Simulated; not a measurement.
# AlGaH (quartet): PBE, BLYP, r2SCAN, B97M-V, PBE0, B3LYP, wB97M-V, B2PLYP over vertical spin and charge gaps, def2-QZVPP, part 2 of 3

Gaussian basis; def2-QZVPP, all electrons in the functionals, frozen cores in the correlation of double hybrids and RPA. Earlier steps stand in the parts before.

## (14) B97M-V, charge 0, quartet

in.yaml

```yaml
crystal:
  periodic: [false, false, false]
  atoms:
    - {symbol: Al, position_ang: [0.000000, 0.000000, 2.058500]}
    - {symbol: Ga, position_ang: [0.000000, 0.000000, -0.249900]}
    - {symbol: H, position_ang: [0.000000, 0.000000, -1.808600]}
basis:
  gaussian: {orbitals: "def2-QZVPP.json"}
magnetization: {spin_polarized: true, initial_magnetization: 3}
hamiltonian: {xc: {name: B97M-V}}
```

Run with:

```console
$ dft run in.yaml --threads 1 --pin off --events-out ev --progress --plain --max-ram 2393MiB
```

Standard output, cut to the lines that bear on the results:

```text
Functional definition: B97M-V
  name "B97M-V"
  cite "Mardirossian & Head-Gordon, J. Chem. Phys. 142, 074111 (2015) doi:10.1063/1.4907719"
  cite "Becke, J. Chem. Phys. 107, 8554 (1997) doi:10.1063/1.475007"
  cite "Vydrov & Van Voorhis, J. Chem. Phys. 133, 244103 (2010) doi:10.1063/1.3521275"
  # Of w^i u^j: cxij and so on, Table III.
[...]
  gx(w, u) = cx00 + cx01*u + cx02*u^2 + (cx10 + cx11*u)*w
[...]
  gos(w, u) = cos00 + cos01*u + cos03*u^3 + cos10*w + cos32*w^3*u^2
[...]
      + integral(e_c_pw_mod_opposite_spin*gos(b97_w_opposite, b97_u_opposite)) + vv10(b, c)
921 factors; their error is unknown
[...]
mean field -58978.28601485 eV, -2167.4120341278 hartree, gradient 6.9e-5 eV, S^2 3.753110; 0 other end points of the search recorded, 0 dependent functions left out
reference -58978.28608074 eV, -2167.4120365489 hartree; 24, 21 occupied and 165, 168 virtual orbitals, 921 factors
Total energy: -58978.28608074 eV, -2167.4120365489 hartree
```

It took 22 s on 1 thread of Arm Neoverse V2, shared host; peak memory 0.34 GiB.

From the report: ⟨S²⟩ of the determinant 3.753 (pure quartet: 3.75).

## (15) B97M-V, charge 0, sextet

Edit in.yaml of step 14 so:

```diff
@@ -8,3 +8,3 @@
   gaussian: {orbitals: "def2-QZVPP.json"}
-magnetization: {spin_polarized: true, initial_magnetization: 3}
+magnetization: {spin_polarized: true, initial_magnetization: 5}
 hamiltonian: {xc: {name: B97M-V}}
```

Same command.

Standard output, cut to the lines that bear on the results:

```text
Functional definition: B97M-V
  name "B97M-V"
  cite "Mardirossian & Head-Gordon, J. Chem. Phys. 142, 074111 (2015) doi:10.1063/1.4907719"
  cite "Becke, J. Chem. Phys. 107, 8554 (1997) doi:10.1063/1.475007"
  cite "Vydrov & Van Voorhis, J. Chem. Phys. 133, 244103 (2010) doi:10.1063/1.3521275"
  # Of w^i u^j: cxij and so on, Table III.
[...]
  gx(w, u) = cx00 + cx01*u + cx02*u^2 + (cx10 + cx11*u)*w
[...]
  gos(w, u) = cos00 + cos01*u + cos03*u^3 + cos10*w + cos32*w^3*u^2
[...]
      + integral(e_c_pw_mod_opposite_spin*gos(b97_w_opposite, b97_u_opposite)) + vv10(b, c)
921 factors; their error is unknown
[...]
mean field -58972.03218664 eV, -2167.1822101798 hartree, gradient 2.8e-5 eV, S^2 8.753931; 7 other end points of the search recorded, 0 dependent functions left out
reference -58972.03225079 eV, -2167.1822125375 hartree; 25, 20 occupied and 164, 169 virtual orbitals, 921 factors
Total energy: -58972.03225079 eV, -2167.1822125375 hartree
```

Run time: 78 s. Hardware: 1 thread of Arm Neoverse V2, shared host; peak memory 0.54 GiB.

From the report: ⟨S²⟩ of the determinant 8.754 (pure sextet: 8.75).

From charge 0, quartet: +6.254 eV.

## (16) B97M-V, charge 1, triplet

Edit in.yaml of step 15 so:

```diff
@@ -8,3 +8,4 @@
   gaussian: {orbitals: "def2-QZVPP.json"}
-magnetization: {spin_polarized: true, initial_magnetization: 5}
+total_charge: 1
+magnetization: {spin_polarized: true, initial_magnetization: 2}
 hamiltonian: {xc: {name: B97M-V}}
```

Launched as before.

Standard output, cut to the lines that bear on the results:

```text
Functional definition: B97M-V
  name "B97M-V"
  cite "Mardirossian & Head-Gordon, J. Chem. Phys. 142, 074111 (2015) doi:10.1063/1.4907719"
  cite "Becke, J. Chem. Phys. 107, 8554 (1997) doi:10.1063/1.475007"
  cite "Vydrov & Van Voorhis, J. Chem. Phys. 133, 244103 (2010) doi:10.1063/1.3521275"
  # Of w^i u^j: cxij and so on, Table III.
[...]
  gx(w, u) = cx00 + cx01*u + cx02*u^2 + (cx10 + cx11*u)*w
[...]
  gos(w, u) = cos00 + cos01*u + cos03*u^3 + cos10*w + cos32*w^3*u^2
[...]
      + integral(e_c_pw_mod_opposite_spin*gos(b97_w_opposite, b97_u_opposite)) + vv10(b, c)
921 factors; their error is unknown
[...]
mean field -58971.33534980 eV, -2167.1566018983 hartree, gradient 4.3e-5 eV, S^2 2.002489; 4 other end points of the search recorded, 0 dependent functions left out
reference -58971.33542523 eV, -2167.1566046703 hartree; 23, 21 occupied and 166, 168 virtual orbitals, 921 factors
Total energy: -58971.33542523 eV, -2167.1566046703 hartree
```

It took 59 s on 1 thread of Arm Neoverse V2, shared host; peak memory 0.51 GiB.

From the report: ⟨S²⟩ of the determinant 2.002 (pure triplet: 2.00).

From charge 0, quartet: +6.951 eV.

## (17) B97M-V, charge 1, quintet

Edit in.yaml of step 16 so:

```diff
@@ -9,3 +9,3 @@
 total_charge: 1
-magnetization: {spin_polarized: true, initial_magnetization: 2}
+magnetization: {spin_polarized: true, initial_magnetization: 4}
 hamiltonian: {xc: {name: B97M-V}}
```

Launched as before.

Standard output, cut to the lines that bear on the results:

```text
Functional definition: B97M-V
  name "B97M-V"
  cite "Mardirossian & Head-Gordon, J. Chem. Phys. 142, 074111 (2015) doi:10.1063/1.4907719"
  cite "Becke, J. Chem. Phys. 107, 8554 (1997) doi:10.1063/1.475007"
  cite "Vydrov & Van Voorhis, J. Chem. Phys. 133, 244103 (2010) doi:10.1063/1.3521275"
  # Of w^i u^j: cxij and so on, Table III.
[...]
  gx(w, u) = cx00 + cx01*u + cx02*u^2 + (cx10 + cx11*u)*w
[...]
  gos(w, u) = cos00 + cos01*u + cos03*u^3 + cos10*w + cos32*w^3*u^2
[...]
      + integral(e_c_pw_mod_opposite_spin*gos(b97_w_opposite, b97_u_opposite)) + vv10(b, c)
921 factors; their error is unknown
[...]
mean field -58967.26128888 eV, -2167.0068829211 hartree, gradient 8.7e-5 eV, S^2 6.005030; 0 other end points of the search recorded, 0 dependent functions left out
reference -58967.26136806 eV, -2167.0068858310 hartree; 24, 20 occupied and 165, 169 virtual orbitals, 921 factors
Total energy: -58967.26136806 eV, -2167.0068858310 hartree
```

Wall time 29 s (1 thread of Arm Neoverse V2, shared host); peak memory 0.34 GiB.

From the report: ⟨S²⟩ of the determinant 6.005 (pure quintet: 6.00).

From charge 0, quartet: +11.025 eV.

## (18) PBE0, charge 0, quartet

Edit in.yaml of step 17 so:

```diff
@@ -8,4 +8,4 @@
   gaussian: {orbitals: "def2-QZVPP.json"}
-total_charge: 1
-magnetization: {spin_polarized: true, initial_magnetization: 4}
-hamiltonian: {xc: {name: B97M-V}}
+magnetization: {spin_polarized: true, initial_magnetization: 3}
+hamiltonian: {xc: {name: PBE0}}
+output: {orbitals: {seedname: orbitals}}
```

The command is unchanged.

Standard output, cut to the lines that bear on the results:

```text
Functional definition: PBE0
  name "PBE0"
  cite "Adamo & Barone, J. Chem. Phys. 110, 6158 (1999) doi:10.1063/1.478522"
  cite "Perdew, Burke & Ernzerhof, Phys. Rev. Lett. 77, 3865 (1996) doi:10.1103/PhysRevLett.77.3865"
  parent pbe
[...]
1043 factors; their error is unknown
[...]
mean field -58980.07310617 eV, -2167.4777085224 hartree, gradient 6.0e-5 eV, S^2 3.752884; 0 other end points of the search recorded, 0 dependent functions left out
reference -58980.07314168 eV, -2167.4777098274 hartree; 24, 21 occupied and 165, 168 virtual orbitals, 1043 factors
Total energy: -58980.07314168 eV, -2167.4777098274 hartree
```

Run time: 10 s. Hardware: 1 thread of Arm Neoverse V2, shared host; peak memory 0.45 GiB.

From the report: ⟨S²⟩ of the determinant 3.753 (pure quartet: 3.75).

## (19) PBE0, charge 0, sextet

Edit in.yaml of step 18 so:

```diff
@@ -8,3 +8,3 @@
   gaussian: {orbitals: "def2-QZVPP.json"}
-magnetization: {spin_polarized: true, initial_magnetization: 3}
+magnetization: {spin_polarized: true, initial_magnetization: 5}
 hamiltonian: {xc: {name: PBE0}}
```

Same command.

Standard output, cut to the lines that bear on the results:

```text
Functional definition: PBE0
  name "PBE0"
  cite "Adamo & Barone, J. Chem. Phys. 110, 6158 (1999) doi:10.1063/1.478522"
  cite "Perdew, Burke & Ernzerhof, Phys. Rev. Lett. 77, 3865 (1996) doi:10.1103/PhysRevLett.77.3865"
  parent pbe
[...]
1043 factors; their error is unknown
[...]
mean field -58974.20912431 eV, -2167.2622111637 hartree, gradient 2.2e-5 eV, S^2 8.754299; 2 other end points of the search recorded, 0 dependent functions left out
reference -58974.20915942 eV, -2167.2622124541 hartree; 25, 20 occupied and 164, 169 virtual orbitals, 1043 factors
Total energy: -58974.20915942 eV, -2167.2622124541 hartree
```

It took 18 s on 1 thread of Arm Neoverse V2, shared host; peak memory 0.46 GiB.

From the report: ⟨S²⟩ of the determinant 8.754 (pure sextet: 8.75).

From charge 0, quartet: +5.864 eV.

## (20) PBE0, charge 1, triplet

Edit in.yaml of step 19 so:

```diff
@@ -8,3 +8,4 @@
   gaussian: {orbitals: "def2-QZVPP.json"}
-magnetization: {spin_polarized: true, initial_magnetization: 5}
+total_charge: 1
+magnetization: {spin_polarized: true, initial_magnetization: 2}
 hamiltonian: {xc: {name: PBE0}}
```

The command is unchanged.

Standard output, cut to the lines that bear on the results:

```text
Functional definition: PBE0
  name "PBE0"
  cite "Adamo & Barone, J. Chem. Phys. 110, 6158 (1999) doi:10.1063/1.478522"
  cite "Perdew, Burke & Ernzerhof, Phys. Rev. Lett. 77, 3865 (1996) doi:10.1103/PhysRevLett.77.3865"
  parent pbe
[...]
1043 factors; their error is unknown
[...]
mean field -58973.08213799 eV, -2167.2207951804 hartree, gradient 5.2e-5 eV, S^2 2.005587; 1 other end points of the search recorded, 0 dependent functions left out
reference -58973.08217699 eV, -2167.2207966134 hartree; 23, 21 occupied and 166, 168 virtual orbitals, 1043 factors
Total energy: -58973.08217699 eV, -2167.2207966134 hartree
```

Run time: 14 s. Hardware: 1 thread of Arm Neoverse V2, shared host; peak memory 0.46 GiB.

From the report: ⟨S²⟩ of the determinant 2.006 (pure triplet: 2.00).

From charge 0, quartet: +6.991 eV.

## (21) PBE0, charge 1, quintet

Edit in.yaml of step 20 so:

```diff
@@ -9,3 +9,3 @@
 total_charge: 1
-magnetization: {spin_polarized: true, initial_magnetization: 2}
+magnetization: {spin_polarized: true, initial_magnetization: 4}
 hamiltonian: {xc: {name: PBE0}}
```

Launched as before.

Standard output, cut to the lines that bear on the results:

```text
Functional definition: PBE0
  name "PBE0"
  cite "Adamo & Barone, J. Chem. Phys. 110, 6158 (1999) doi:10.1063/1.478522"
  cite "Perdew, Burke & Ernzerhof, Phys. Rev. Lett. 77, 3865 (1996) doi:10.1103/PhysRevLett.77.3865"
  parent pbe
[...]
1043 factors; their error is unknown
[...]
mean field -58969.23186687 eV, -2167.0793003264 hartree, gradient 6.3e-6 eV, S^2 6.007215; 0 other end points of the search recorded, 0 dependent functions left out
reference -58969.23190827 eV, -2167.0793018478 hartree; 24, 20 occupied and 165, 169 virtual orbitals, 1043 factors
Total energy: -58969.23190827 eV, -2167.0793018478 hartree
```

Wall time 11 s (1 thread of Arm Neoverse V2, shared host); peak memory 0.45 GiB.

From the report: ⟨S²⟩ of the determinant 6.007 (pure quintet: 6.00).

From charge 0, quartet: +10.841 eV.

## (22) B3LYP, charge 0, quartet

Edit in.yaml of step 21 so:

```diff
@@ -8,5 +8,3 @@
   gaussian: {orbitals: "def2-QZVPP.json"}
-total_charge: 1
-magnetization: {spin_polarized: true, initial_magnetization: 4}
-hamiltonian: {xc: {name: PBE0}}
-output: {orbitals: {seedname: orbitals}}
+magnetization: {spin_polarized: true, initial_magnetization: 3}
+hamiltonian: {xc: {name: B3LYP}}
```

Same command.

Standard output, cut to the lines that bear on the results:

```text
Functional definition: B3LYP
  name "B3LYP"
  cite "Stephens, Devlin, Chabalowski & Frisch, J. Phys. Chem. 98, 11623 (1994) doi:10.1021/j100096a001"
  cite "Becke, Phys. Rev. A 38, 3098 (1988) doi:10.1103/PhysRevA.38.3098"
  cite "Lee, Yang & Parr, Phys. Rev. B 37, 785 (1988) doi:10.1103/PhysRevB.37.785"
  cite "Vosko, Wilk & Nusair, Can. J. Phys. 58, 1200 (1980) doi:10.1139/p80-159"
[...]
1019 factors; their error is unknown
[...]
mean field -58991.93010663 eV, -2167.9134452523 hartree, gradient 3.3e-5 eV, S^2 3.752081; 0 other end points of the search recorded, 0 dependent functions left out
reference -58991.93031343 eV, -2167.9134528519 hartree; 24, 21 occupied and 165, 168 virtual orbitals, 1019 factors
Total energy: -58991.93031343 eV, -2167.9134528519 hartree
```

It took 11 s on 1 thread of Arm Neoverse V2, shared host; peak memory 0.45 GiB.

From the report: ⟨S²⟩ of the determinant 3.752 (pure quartet: 3.75).

## (23) B3LYP, charge 0, sextet

Edit in.yaml of step 22 so:

```diff
@@ -8,3 +8,3 @@
   gaussian: {orbitals: "def2-QZVPP.json"}
-magnetization: {spin_polarized: true, initial_magnetization: 3}
+magnetization: {spin_polarized: true, initial_magnetization: 5}
 hamiltonian: {xc: {name: B3LYP}}
```

Launched as before.

Standard output, cut to the lines that bear on the results:

```text
Functional definition: B3LYP
  name "B3LYP"
  cite "Stephens, Devlin, Chabalowski & Frisch, J. Phys. Chem. 98, 11623 (1994) doi:10.1021/j100096a001"
  cite "Becke, Phys. Rev. A 38, 3098 (1988) doi:10.1103/PhysRevA.38.3098"
  cite "Lee, Yang & Parr, Phys. Rev. B 37, 785 (1988) doi:10.1103/PhysRevB.37.785"
  cite "Vosko, Wilk & Nusair, Can. J. Phys. 58, 1200 (1980) doi:10.1139/p80-159"
[...]
1019 factors; their error is unknown
[...]
mean field -58985.81266223 eV, -2167.6886333172 hartree, gradient 1.2e-5 eV, S^2 8.754270; 6 other end points of the search recorded, 0 dependent functions left out
reference -58985.81286750 eV, -2167.6886408608 hartree; 25, 20 occupied and 164, 169 virtual orbitals, 1019 factors
Total energy: -58985.81286750 eV, -2167.6886408608 hartree
```

Wall time 35 s (1 thread of Arm Neoverse V2, shared host); peak memory 0.49 GiB.

From the report: ⟨S²⟩ of the determinant 8.754 (pure sextet: 8.75).

From charge 0, quartet: +6.117 eV.

## (24) B3LYP, charge 1, triplet

Edit in.yaml of step 23 so:

```diff
@@ -8,3 +8,4 @@
   gaussian: {orbitals: "def2-QZVPP.json"}
-magnetization: {spin_polarized: true, initial_magnetization: 5}
+total_charge: 1
+magnetization: {spin_polarized: true, initial_magnetization: 2}
 hamiltonian: {xc: {name: B3LYP}}
```

Launched as before.

Standard output, cut to the lines that bear on the results:

```text
Functional definition: B3LYP
  name "B3LYP"
  cite "Stephens, Devlin, Chabalowski & Frisch, J. Phys. Chem. 98, 11623 (1994) doi:10.1021/j100096a001"
  cite "Becke, Phys. Rev. A 38, 3098 (1988) doi:10.1103/PhysRevA.38.3098"
  cite "Lee, Yang & Parr, Phys. Rev. B 37, 785 (1988) doi:10.1103/PhysRevB.37.785"
  cite "Vosko, Wilk & Nusair, Can. J. Phys. 58, 1200 (1980) doi:10.1139/p80-159"
[...]
1019 factors; their error is unknown
[...]
mean field -58985.06440292 eV, -2167.6611352948 hartree, gradient 4.9e-5 eV, S^2 2.004794; 1 other end points of the search recorded, 0 dependent functions left out
reference -58985.06462656 eV, -2167.6611435133 hartree; 23, 21 occupied and 166, 168 virtual orbitals, 1019 factors
Total energy: -58985.06462656 eV, -2167.6611435133 hartree
```

Run time: 15 s. Hardware: 1 thread of Arm Neoverse V2, shared host; peak memory 0.46 GiB.

From the report: ⟨S²⟩ of the determinant 2.005 (pure triplet: 2.00).

From charge 0, quartet: +6.866 eV.

## (25) B3LYP, charge 1, quintet

Edit in.yaml of step 24 so:

```diff
@@ -9,3 +9,3 @@
 total_charge: 1
-magnetization: {spin_polarized: true, initial_magnetization: 2}
+magnetization: {spin_polarized: true, initial_magnetization: 4}
 hamiltonian: {xc: {name: B3LYP}}
```

Launched as before.

Standard output, cut to the lines that bear on the results:

```text
Functional definition: B3LYP
  name "B3LYP"
  cite "Stephens, Devlin, Chabalowski & Frisch, J. Phys. Chem. 98, 11623 (1994) doi:10.1021/j100096a001"
  cite "Becke, Phys. Rev. A 38, 3098 (1988) doi:10.1103/PhysRevA.38.3098"
  cite "Lee, Yang & Parr, Phys. Rev. B 37, 785 (1988) doi:10.1103/PhysRevB.37.785"
  cite "Vosko, Wilk & Nusair, Can. J. Phys. 58, 1200 (1980) doi:10.1139/p80-159"
[...]
1019 factors; their error is unknown
[...]
mean field -58980.95396705 eV, -2167.5100795625 hartree, gradient 1.2e-5 eV, S^2 6.006474; 0 other end points of the search recorded, 0 dependent functions left out
reference -58980.95418930 eV, -2167.5100877301 hartree; 24, 20 occupied and 165, 169 virtual orbitals, 1019 factors
Total energy: -58980.95418930 eV, -2167.5100877301 hartree
```

It took 12 s on 1 thread of Arm Neoverse V2, shared host; peak memory 0.44 GiB.

From the report: ⟨S²⟩ of the determinant 6.006 (pure quintet: 6.00).

From charge 0, quartet: +10.976 eV.

(Part 2 of 3 ends here.)
